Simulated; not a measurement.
# OsRu: substituted relatives, part 3 of 3

The structure type of OsRu is kept and its elements are changed: Ru → Ti; Ru → Si. Wanted are volume, gap and formation energy of each.

DFT PBE, scalar-relativistic, plane waves, PAW.

## (7) Coarse relaxation (SiOs)

File input.yaml:

```yaml
crystal:
  lattice:
    - [2.5075175127, 0.0, 0.0]
    - [-1.2537587563, 2.1715738664, 0.0]
    - [0.0, 0.0, 3.9678088252]
  atoms:
    - { symbol: Si, position: [0.3333333333, 0.6666666667, 0.0] }
    - { symbol: Os, position: [0.6666666667, 0.3333333333, 0.5] }
basis:
  ecutwfc: 420
kpoints:
  mp_grid: { grid: [9, 9, 6] }
hamiltonian:
  xc: pbe
scf:
  occupations: { method: gaussian, width: 0.1 }
output:
  forces: true
  stress: true
  eigenvalues: true
relax:
  adjacent_minimum: "off"
  f_tol: 0.05
  max_steps: 60
  cell: { stress_tol: 0.5 }
```

On the command line:

```console
> dft run input.yaml --threads 1 --pin off --max-ram 1331MiB --backend cpu --events-out ev --progress --plain --runs-dir out
```

Standard output:

```text
Warning: RAYON_NUM_THREADS=1 ignored (pool sized by the plan → 1); use --threads N
Engine: dft, x86_64-unknown-linux-gnu
Pseudopotentials: kind: paw
Pseudopotential: Si, paw, valence charge 4, recommended cutoff 420 eV (normal), Si.paw
Pseudopotential: Os, paw, valence charge 16, recommended cutoff 420 eV (normal), Os.paw
Functional definition: PBE
  parameter kappa = 0.804
  parameter beta = 0.06672455060314922
  exchange = pbe_x(kappa = kappa, mu = beta*pi^2/3)
  correlation = pbe_c(beta = beta)
Crystal: 2 atoms, lattice volume = 21.606 Å³
Basis set: ecut = 420 eV, 403 PW (Γ), exchange–correlation on 36×36×54 points (8 copies of the dense FFT grid, shifted against one another)
Bands: 14, of which v1, the nominal top of the filled ones, is band 10 counted from 1 (9 counted from 0)
Symmetry: 12 space group operations
Space group: P-6m2 (ITA 187), of the structure as read, at distance tolerance 2.8e-5 Å
k-points: 48 of 486 (time reversal used)
Non-local potential: Si, projectors of the file, l = 0: 2, l = 1: 2, l = 2: 2
Non-local potential: Os, projectors of the file, l = 0: 3, l = 1: 2, l = 2: 2, l = 3: 1
PAW form: soft (Blöchl's): semilocal exchange-correlation on the pseudo side does not see the compensation charge
PAW one-centre angular grid: Si, 110 points (default); XC on 64 Gauss nodes
PAW one-centre angular grid: Os, 590 points (default); XC on 64 Gauss nodes
Initial density: superposition of atomic densities (neutral atoms: chi_scale 0, normalization atom), corrected by the library's trained network
Initial wavefunctions: pseudopotential atomic-orbital guess
Functional: x = pbe(κ = 0.804, μ = 0.2195149727645171), c = pbe(β = 0.06672455060314922)
SCF iter   1: F=—  HF=-12018.433294 eV  |F-HF|=—  |Δ(HF+E_count)|=         —  Δρ=1.12e-2  dr2=2.77e-2  ethr=1.77e-3  ⟨swp⟩=5.0  Hψ=3782  notcnv=0
preconditioner: auto → none  [metal: Δε(μ)=0.089 eV  Ē_g=10.723 eV  σ=0.100 eV  W_gap=0.41  n_scr=2 (ndim 8)  ℏωp=27.7 eV  f_vac=0.000  D(μ)=1.05/eV (n_scr^D=8)  sad-step TF]
SCF iter   2: F=—  HF=-12018.430486 eV  |F-HF|=—  |Δ(HF+E_count)|=   2.81e-3  Δρ=7.17e-3  dr2=1.33e-2  ethr=1.39e-4  ⟨swp⟩=1.0  Hψ=1056  notcnv=0
SCF iter   3: F=—  HF=-12018.427944 eV  |F-HF|=—  |Δ(HF+E_count)|=   2.54e-3  Δρ=7.39e-4  dr2=6.11e-5  ethr=6.66e-5  ⟨swp⟩=2.1  Hψ=893  notcnv=0
SCF iter   4: F=—  HF=-12018.427935 eV  |F-HF|=—  |Δ(HF+E_count)|=   9.51e-6  Δρ=2.44e-4  dr2=4.36e-6  ethr=3.05e-7  ⟨swp⟩=2.7  Hψ=1117  notcnv=0
SCF iter   5: F=—  HF=-12018.427933 eV  |F-HF|=—  |Δ(HF+E_count)|=   1.38e-6  Δρ=8.94e-5  dr2=6.07e-7  ethr=2.18e-8  ⟨swp⟩=1.6  Hψ=836  notcnv=0
SCF iter   6: F=-12018.427933 eV  HF=-12018.427933 eV  |F-HF|=1.65e-8  |Δ(HF+E_count)|=   2.47e-7  Δρ=2.05e-5  dr2=2.78e-8  ethr=5.00e-10  ⟨swp⟩=5.4  Hψ=2911  notcnv=0
SCF 1 converged in 6 iterations: F = -12018.427933 eV  dr2 = 2.78e-8
relax step   1: F+E_penalty+E_count = -12018.42793314 eV  Δ(F+E_penalty+E_count) = +0.000e0 eV  max|allowed force component| = 1.388e-17 eV/Å  Δτ_max = 0.0000 Å  P = +100.593 GPa  Ω = 21.606 Å³  (6 SCF iters, dr2 threshold 1.00e-7 eV, accepted)
Crystal: 2 atoms, lattice volume = 23.969 Å³
Basis set: ecut = 420 eV, 475 PW (Γ), exchange–correlation on 36×36×54 points (8 copies of the dense FFT grid, shifted against one another)
Initial density: handed on by an earlier stage of this run
Initial wavefunctions: those handed on with the density
iter 1 solved again at ethr=2.42e-5 eV; its pass at ethr=3.10e-3 eV (dr2=4.85e-3 eV) is discarded
SCF iter   1: F=—  HF=-12019.770297 eV  |F-HF|=—  |Δ(HF+E_count)|=         —  Δρ=5.32e-3  dr2=4.86e-3  ethr=2.42e-5  ⟨swp⟩=2.0  Hψ=4620  notcnv=0
preconditioner: auto → none  [metal: Δε(μ)=0.011 eV  Ē_g=9.766 eV  σ=0.100 eV  W_gap=0.06  n_scr=2 (ndim 8)  ℏωp=26.3 eV  f_vac=0.000  D(μ)=1.12/eV (n_scr^D=8)]
SCF iter   2: F=—  HF=-12019.769103 eV  |F-HF|=—  |Δ(HF+E_count)|=   1.19e-3  Δρ=2.15e-3  dr2=6.95e-4  ethr=2.42e-5  ⟨swp⟩=1.0  Hψ=679  notcnv=0
SCF iter   3: F=—  HF=-12019.768975 eV  |F-HF|=—  |Δ(HF+E_count)|=   1.28e-4  Δρ=2.01e-4  dr2=3.67e-6  ethr=3.48e-6  ⟨swp⟩=2.4  Hψ=853  notcnv=0
SCF iter   4: F=—  HF=-12019.768996 eV  |F-HF|=—  |Δ(HF+E_count)|=   2.06e-5  Δρ=2.13e-5  dr2=3.72e-8  ethr=1.84e-8  ⟨swp⟩=2.7  Hψ=1131  notcnv=0
iter 5 did not close the SCF: its close was put off for the readings that it lacked (scf_convergence_deferred on its scf_iter line)
SCF iter   5: F=-12019.768996 eV  HF=-12019.768996 eV  |F-HF|=3.56e-9  |Δ(HF+E_count)|=   1.39e-8  Δρ=5.84e-6  dr2=5.65e-9  ethr=1.86e-10  ⟨swp⟩=2.0  Hψ=1156  notcnv=0
SCF iter   6: F=-12019.768996 eV  HF=-12019.768996 eV  |F-HF|=1.46e-11  |Δ(HF+E_count)|=   1.25e-9  Δρ=6.91e-7  dr2=5.57e-11  ethr=2.82e-11  ⟨swp⟩=1.4  Hψ=1982  notcnv=0
SCF 2 converged in 6 iterations: F = -12019.768996 eV  dr2 = 5.57e-11
relax step   2: F+E_penalty+E_count = -12019.76899564 eV  Δ(F+E_penalty+E_count) = -1.341e0 eV  max|allowed force component| = 1.619e-17 eV/Å  Δτ_max = 0.0000 Å  P = +42.167 GPa  Ω = 23.969 Å³  energy of the carried Pulay correction = -1.533e-3 eV  (6 SCF iters, dr2 threshold 2.00e-7 eV, accepted)
Crystal: 2 atoms, lattice volume = 25.692 Å³
Basis set: ecut = 420 eV, 487 PW (Γ), exchange–correlation on 36×36×54 points (8 copies of the dense FFT grid, shifted against one another)
iter 1 solved again at ethr=2.55e-5 eV; its pass at ethr=3.10e-3 eV (dr2=5.10e-3 eV) is discarded
SCF iter   1: F=—  HF=-12020.406386 eV  |F-HF|=—  |Δ(HF+E_count)|=         —  Δρ=6.25e-3  dr2=5.48e-3  ethr=2.55e-5  ⟨swp⟩=2.1  Hψ=4621  notcnv=0
preconditioner: auto → none  [metal: Δε(μ)=0.077 eV  Ē_g=9.237 eV  σ=0.100 eV  W_gap=0.41  n_scr=2 (ndim 8)  ℏωp=25.4 eV  f_vac=0.000  D(μ)=1.50/eV (n_scr^D=22)]
SCF iter   2: F=—  HF=-12020.405312 eV  |F-HF|=—  |Δ(HF+E_count)|=   1.07e-3  Δρ=2.70e-3  dr2=6.47e-4  ethr=2.55e-5  ⟨swp⟩=1.2  Hψ=762  notcnv=0
SCF iter   3: F=—  HF=-12020.405283 eV  |F-HF|=—  |Δ(HF+E_count)|=   2.90e-5  Δρ=4.42e-4  dr2=1.26e-5  ethr=3.23e-6  ⟨swp⟩=2.0  Hψ=1009  notcnv=0
SCF iter   4: F=—  HF=-12020.405318 eV  |F-HF|=—  |Δ(HF+E_count)|=   3.52e-5  Δρ=5.31e-5  dr2=2.75e-7  ethr=6.28e-8  ⟨swp⟩=2.3  Hψ=980  notcnv=0
iter 5 did not close the SCF: its close was put off for the readings that it lacked (scf_convergence_deferred on its scf_iter line)
SCF iter   5: F=-12020.405318 eV  HF=-12020.405318 eV  |F-HF|=3.63e-9  |Δ(HF+E_count)|=   6.98e-8  Δρ=9.16e-6  dr2=1.11e-8  ethr=1.38e-9  ⟨swp⟩=2.5  Hψ=1084  notcnv=0
SCF iter   6: F=-12020.405318 eV  HF=-12020.405318 eV  |F-HF|=1.46e-11  |Δ(HF+E_count)|=  8.49e-10  Δρ=1.68e-6  dr2=3.04e-10  ethr=5.56e-11  ⟨swp⟩=1.1  Hψ=2080  notcnv=0
SCF 3 converged in 6 iterations: F = -12020.405318 eV  dr2 = 3.04e-10
relax step   3: F+E_penalty+E_count = -12020.40531849 eV  Δ(F+E_penalty+E_count) = -6.363e-1 eV  max|allowed force component| = 2.602e-17 eV/Å  Δτ_max = 0.0000 Å  P = +14.787 GPa  Ω = 25.692 Å³  energy of the carried Pulay correction = -2.621e-3 eV  (6 SCF iters, dr2 threshold 2.00e-7 eV, accepted)
[... 12 lines left out ...]
relax step   4: F+E_penalty+E_count = -12020.61441829 eV  Δ(F+E_penalty+E_count) = -2.091e-1 eV  max|allowed force component| = 3.643e-17 eV/Å  Δτ_max = 0.0000 Å  P = +3.572 GPa  Ω = 26.734 Å³  energy of the carried Pulay correction = -3.281e-3 eV  (6 SCF iters, dr2 threshold 2.00e-7 eV, accepted)
[... 11 lines left out ...]
relax step   5: F+E_penalty+E_count = -12020.63345898 eV  Δ(F+E_penalty+E_count) = -1.904e-2 eV  max|allowed force component| = 7.980e-17 eV/Å  Δτ_max = 0.0000 Å  P = +1.335 GPa  Ω = 27.192 Å³  energy of the carried Pulay correction = -3.661e-3 eV  (6 SCF iters, dr2 threshold 2.00e-7 eV, accepted)
[... 11 lines left out ...]
relax step   6: F+E_penalty+E_count = -12020.66063797 eV  Δ(F+E_penalty+E_count) = -2.718e-2 eV  max|allowed force component| = 4.106e-17 eV/Å  Δτ_max = 0.0000 Å  P = +0.182 GPa  Ω = 27.171 Å³  energy of the carried Pulay correction = -3.590e-3 eV  (6 SCF iters, dr2 threshold 2.00e-7 eV, accepted)
[... 11 lines left out ...]
relax step   7: F+E_penalty+E_count = -12020.69245216 eV  Δ(F+E_penalty+E_count) = -3.181e-2 eV  max|allowed force component| = 3.209e-17 eV/Å  Δτ_max = 0.0000 Å  P = +2.186 GPa  Ω = 27.171 Å³  stress off target by 3.01e0 GPa  SCF on the basis re-selected at this cell (its energy is not comparable with the rows above)  (6 SCF iters)
[... 14 lines left out ...]
relax step   8: F+E_penalty+E_count = -12020.69561522 eV  Δ(F+E_penalty+E_count) = -3.163e-3 eV  max|allowed force component| = 3.816e-17 eV/Å  Δτ_max = 0.0000 Å  P = +0.724 GPa  Ω = 27.367 Å³  energy of the carried Pulay correction = -7.319e-5 eV  (6 SCF iters, dr2 threshold 2.00e-7 eV, accepted)
[... 13 lines left out ...]
relax step   9: F+E_penalty+E_count = -12020.69577255 eV  Δ(F+E_penalty+E_count) = -1.573e-4 eV  max|allowed force component| = 1.908e-17 eV/Å  Δτ_max = 0.0000 Å  P = -0.080 GPa  Ω = 27.456 Å³  energy of the carried Pulay correction = -1.074e-4 eV  (6 SCF iters, dr2 threshold 2.00e-7 eV, accepted)
iter 1 solved again at ethr=8.43e-8 eV; its pass at ethr=3.10e-3 eV (dr2=1.69e-5 eV) is discarded
SCF iter   1: F=—  HF=-12020.695839 eV  |F-HF|=—  |Δ(HF+E_count)|=         —  Δρ=1.28e-4  dr2=1.19e-7  ethr=8.43e-8  ⟨swp⟩=2.9  Hψ=5282  notcnv=0
SCF iter   2: F=—  HF=-12020.695871 eV  |F-HF|=—  |Δ(HF+E_count)|=   3.20e-5  Δρ=6.40e-5  dr2=2.84e-8  ethr=5.94e-10  ⟨swp⟩=2.1  Hψ=947  notcnv=0
iter 3 did not close the SCF: its close was put off for the readings that it lacked (scf_convergence_deferred on its scf_iter line)
SCF iter   3: F=-12020.695874 eV  HF=-12020.695874 eV  |F-HF|=1.75e-9  |Δ(HF+E_count)|=   2.14e-6  Δρ=2.12e-6  dr2=2.55e-10  ethr=1.42e-10  ⟨swp⟩=1.0  Hψ=672  notcnv=0
iter 4 did not close the SCF: its close was put off for the readings that it lacked (scf_convergence_deferred on its scf_iter line)
SCF iter   4: F=-12020.695874 eV  HF=-12020.695874 eV  |F-HF|=2.36e-11  |Δ(HF+E_count)|=   1.78e-9  Δρ=4.17e-7  dr2=1.73e-11  ethr=1.27e-12  ⟨swp⟩=2.2  Hψ=967  notcnv=0
iter 5 did not close the SCF: its close was put off for the readings that it lacked (scf_convergence_deferred on its scf_iter line)
SCF iter   5: F=-12020.695874 eV  HF=-12020.695874 eV  |F-HF|=0.00e0  |Δ(HF+E_count)|=  2.55e-11  Δρ=7.16e-8  dr2=1.32e-12  ethr=1.00e-12  ⟨swp⟩=1.0  Hψ=672  notcnv=0
iter 6 did not close the SCF: its close was put off for the readings that it lacked (scf_convergence_deferred on its scf_iter line)
SCF iter   6: F=-12020.695874 eV  HF=-12020.695874 eV  |F-HF|=3.64e-12  |Δ(HF+E_count)|=  3.64e-12  Δρ=1.12e-8  dr2=1.73e-14  ethr=1.00e-12  ⟨swp⟩=1.0  Hψ=672  notcnv=0
SCF iter   7: F=-12020.695874 eV  HF=-12020.695874 eV  |F-HF|=9.09e-12  |Δ(HF+E_count)|=  5.46e-12  Δρ=1.93e-9  dr2=7.76e-16  ethr=1.00e-12  ⟨swp⟩=1.0  Hψ=1536  notcnv=0
SCF 10 converged in 7 iterations: F = -12020.695874 eV  dr2 = 7.76e-16
relax step  10: F+E_penalty+E_count = -12020.69587363 eV  Δ(F+E_penalty+E_count) = -1.011e-4 eV  max|allowed force component| = 9.830e-18 eV/Å  Δτ_max = 0.0000 Å  P = -0.088 GPa  Ω = 27.456 Å³  stress off target by 1.53e-1 GPa  SCF on the basis re-selected at this cell (its energy is not comparable with the rows above)  (7 SCF iters)
basis re-selected at this cell: Δ(F+E_penalty+E_count) = -1.011e-4 eV, ΔP = -0.008 GPa vs the last step (what re-selecting the basis moved, of the pressure what is left beyond the Pulay correction that the steps carried, after the strain that the cell walked since its last selection, with what the two solves' SCF thresholds leave and, on support functions, any second-order correction that the steps lacked; it is no measure of the basis error at this ecutwfc). This SCF's stress stands 1.53e-1 GPa from its target on what of the cell is left free (relax.cell.stress_tol is 5.00e-1 GPa) and its largest allowed force component is 9.83e-18 eV/Å (relax.f_tol is 5.00e-2 eV/Å): within both
SCF converged after 7 iterations
Free energy (F): -12020.695874 eV
Harris-Foulkes:  -12020.695874 eV  (|F-HF|=9.09e-12)
Internal energy: -12020.692642 eV  (E = F + TS)
E sigma→0 (E₀):  -12020.694258 eV
Entropy (-TS):   -0.003231 eV (-1.616 meV/atom)
Fermi energy:    18.936101 eV
--- Per-component energies (eV) ---
  E_band       = -123.568572
  E_kinetic    = 609.492450
  E_local      = -1286.734430  (includes V_loc(G=0)·N_el)
  E_nonlocal   = 22.589435
  E_hartree    = 538.831007
  E_xc         = -324.134150
  E_vxc        = -333.828067  (∫ρ·V_xc dr)
  E_paw        = -9524.962447  (= ΣΔE_a)
  E_vpaw       = -212.749893  (= ΣTr[D̂ρ^β])
  E_aug_tail   = -0.000082  (compensation charges beyond the density's cutoff)
  E_ewald      = -2055.774426
  E_smearing   = -0.003231  (= −TS)
  E_closure    = 0.000000  (closes the sum)
  Σ components = -12020.695874   (vs F -12020.695874, Δ=0.00e0)
--- Forces (eV/Å), atoms counted from 1 ---
  atom   1  Si    -0.00000000    -0.00000000     0.00000000
  atom   2  Os     0.00000000    -0.00000000     0.00000000
  max |Σ_I F_I| component: 2.78e-17 eV/Å
--- Stress (GPa, compression-positive) ---
       -0.055274       0.000000       0.000000
        0.000000      -0.055274      -0.000000
        0.000000       0.000000      -0.152529
  P = ⅓ Tr σ = -0.0877 GPa (-0.877 kbar)
--- Band table (eV; the first three rows and the last of 48) ---
  k-point 0: bands = ["-67.1586", "-26.6209", "-26.5099", "-26.5099", "5.4391", "13.0344", "15.9974", "15.9974", "16.8163", "18.2463", "18.2463", "25.1308", "26.4557", "26.4557"]
  k-point 1: bands = ["-67.1585", "-26.6280", "-26.5095", "-26.5095", "5.8186", "12.4691", "16.0501", "16.0501", "16.5236", "18.0131", "18.0131", "26.1592", "26.6939", "26.6939"]
  k-point 2: bands = ["-67.1583", "-26.6423", "-26.5089", "-26.5089", "6.8757", "10.9057", "16.1613", "16.1613", "16.3824", "17.6048", "17.6048", "26.3668", "26.3668", "27.4322"]
  k-point 47: bands = ["-67.1329", "-26.7792", "-26.7695", "-26.5814", "10.9346", "12.3564", "13.8275", "15.6750", "15.8399", "17.6786", "21.6900", "22.6231", "22.6514", "23.2231"]
--- Relaxed structure (8 steps of the walk, 8 accepted, 2 SCFs on fresh bases) ---
  F+E_penalty+E_count = -12020.69587363 eV   max|allowed force component| = 9.830e-18 eV/Å   (the final SCF, on the basis selected at the relaxed cell)
  cell:  # Å, volume = 27.4562 Å³
    - [2.9335850463808946, -3.377244495078683e-11, 4.564288936854746e-18]
    - [-1.4667925231611993, 2.540559174344891, -2.2821444683818673e-18]
    - [7.222372658546414e-18, -6.859220959170728e-35, 3.683934421114086]
  atoms:
    - { symbol: Si, position: [0.33333333333333326, 0.6666666666666665, 8.941465151297428e-35] }
    - { symbol: Os, position: [0.6666666666666665, 0.3333333333333333, 0.5] }
```

It took 29 s on 1 thread of an x86-64 CPU, shared host; peak memory 0.4 GiB.

Relaxation path:

| step | energy from step 1 (eV/cell) | largest force component (eV/Å) | pressure (GPa) | volume (Å³) |
| --- | --- | --- | --- | --- |
| 1 | 0.0000 | 0.0000 | 100.59 | 21.61 |
| 2 | -1.3411 | 0.0000 | 42.17 | 23.97 |
| 3 | -1.9774 | 0.0000 | 14.79 | 25.69 |
| 4 | -2.1865 | 0.0000 | 3.57 | 26.73 |
| 5 | -2.2055 | 0.0000 | 1.33 | 27.19 |
| 6 | -2.2327 | 0.0000 | 0.18 | 27.17 |
| 7 | -2.2645 | 0.0000 | 2.19 | 27.17 |
| 8 | -2.2677 | 0.0000 | 0.72 | 27.37 |
| 9 | -2.2678 | 0.0000 | -0.08 | 27.46 |
| 10 | -2.2679 | 0.0000 | -0.09 | 27.46 |

Step 1 is the start. Steps 7, 10 each repeat the geometry before them on a plane-wave basis chosen anew, so the energy can jump there without any move.

|  | before | after | change |
| --- | --- | --- | --- |
| a (Å) | 2.508 | 2.934 | +17.0 % |
| b (Å) | 2.508 | 2.934 | +17.0 % |
| c (Å) | 3.968 | 3.684 | -7.2 % |
| volume (Å³/atom) | 10.80 | 13.73 | +27.1 % |
| shortest distance (Å) | 2.456 | 2.502 | +1.9 % |
| space group (0.01 Å) | P-6m2 | P-6m2 | same |

Forces and stress were held to the start's 12 operations: a distortion of lower symmetry was not tested.

## (8) Full relaxation (SiOs)

File input.yaml:

```yaml
crystal:
  lattice:
    - [2.9335850464, 0.0, 0.0]
    - [-1.4667925232, 2.5405591743, 0.0]
    - [0.0, 0.0, 3.6839344211]
  atoms:
    - { symbol: Si, position: [0.3333333333, 0.6666666667, 0.0] }
    - { symbol: Os, position: [0.6666666667, 0.3333333333, 0.5] }
basis:
  ecutwfc: 420
kpoints:
  mp_grid: { grid: [18, 18, 12] }
hamiltonian:
  xc: pbe
scf:
  occupations: { method: gaussian, width: 0.1 }
output:
  forces: true
  stress: true
  eigenvalues: true
relax:
  adjacent_minimum: "off"
  f_tol: 0.01
  max_steps: 60
  cell: { stress_tol: 0.1 }
```

On the command line:

```console
> dft run input.yaml --threads 1 --pin off --max-ram 1331MiB --backend cpu --events-out ev --progress --plain --runs-dir out
```

Standard output, cut to the lines that bear on the results:

```text
Warning: RAYON_NUM_THREADS=1 ignored (pool sized by the plan → 1); use --threads N
[...]
[... 4 set-up lines as earlier in the session ...]
[...]
Crystal: 2 atoms, lattice volume = 27.456 Å³
[...]
--- Relaxed structure (3 steps of the walk, 3 accepted, 1 SCFs on fresh bases) ---
  F+E_penalty+E_count = -12020.70366617 eV   max|allowed force component| = 4.857e-17 eV/Å   (the final SCF, on the basis selected at the relaxed cell)
  cell:  # Å, volume = 27.4241 Å³
    - [2.929168215387667, 0.0, 0.0]
    - [-1.4645841076938335, 2.536734086483648, 0.0]
    - [0.0, 0.0, 3.690732901622326]
  atoms:
    - { symbol: Si, position: [0.33333333333333326, 0.6666666666666666, 0.0] }
    - { symbol: Os, position: [0.6666666666666666, 0.3333333333333333, 0.5] }
```

It took 59 s on 1 thread of an x86-64 CPU, shared host; peak memory 0.52 GiB.

The steps of the relaxation:

```csv
step,energy from step 1 (eV/cell),largest force component (eV/Å),pressure (GPa),volume (Å³)
1,0.0000,0.0000,-0.17,27.46
2,-0.0001,0.0000,0.34,27.38
3,-0.0002,0.0000,-0.04,27.42
4,-0.0002,0.0000,-0.04,27.42
```

Step 1 is the start. Step 4 repeats the geometry before it on a plane-wave basis chosen anew for that cell, so its energy need not be comparable with the rows above.

|  | before | after | change |
| --- | --- | --- | --- |
| a (Å) | 2.934 | 2.929 | -0.2 % |
| b (Å) | 2.934 | 2.929 | -0.2 % |
| c (Å) | 3.684 | 3.691 | +0.2 % |
| volume (Å³/atom) | 13.73 | 13.71 | -0.1 % |
| shortest distance (Å) | 2.502 | 2.503 | 0.0 % |
| space group (0.01 Å) | P-6m2 | P-6m2 | same |

Forces and stress were held to the start's 12 operations: a distortion of lower symmetry was not tested.

## (9) Side by side

```tsv
swap	formula	volume (Å³/atom)	a (Å)	b (Å)	c (Å)	gap (eV)	space group	ΔH_f (eV/atom)
none	OsRu	14.02	2.735	2.735	4.328	metal	P-6m2 (187)	-0.006
Ru → Ti	TiOs	15.26	2.912	2.912	4.157	metal	P-6m2 (187)	-0.143
Ru → Si	SiOs	13.71	2.929	2.929	3.691	metal	P-6m2 (187)	-0.172
```

Lengths are those of the computed cell. ΔH_f is taken against the elements in their standard states, computed with the same functional; temperature and zero-point motion are left out.

## (10) Outcome

The summary covers parts 1 to 3.

| quantity | value |
| --- | --- |
| Ru → Ti (TiOs) | 15.26 Å³/atom, gap none (metal), ΔH_f -0.14 eV/atom |
| Ru → Si (SiOs) | 13.71 Å³/atom, gap none (metal), ΔH_f -0.17 eV/atom |

**Reading.** Per atom and against the relaxed parent, TiOs is the largest of the new crystals (+8.9 %) and SiOs the smallest (-2.2 %). All of them are metals at this level. SiOs has the lowest formation energy in this structure (-0.17 eV/atom). A negative value alone does not show stability: other structures and competing compounds were not computed. Spin-orbit coupling is left out for Os.
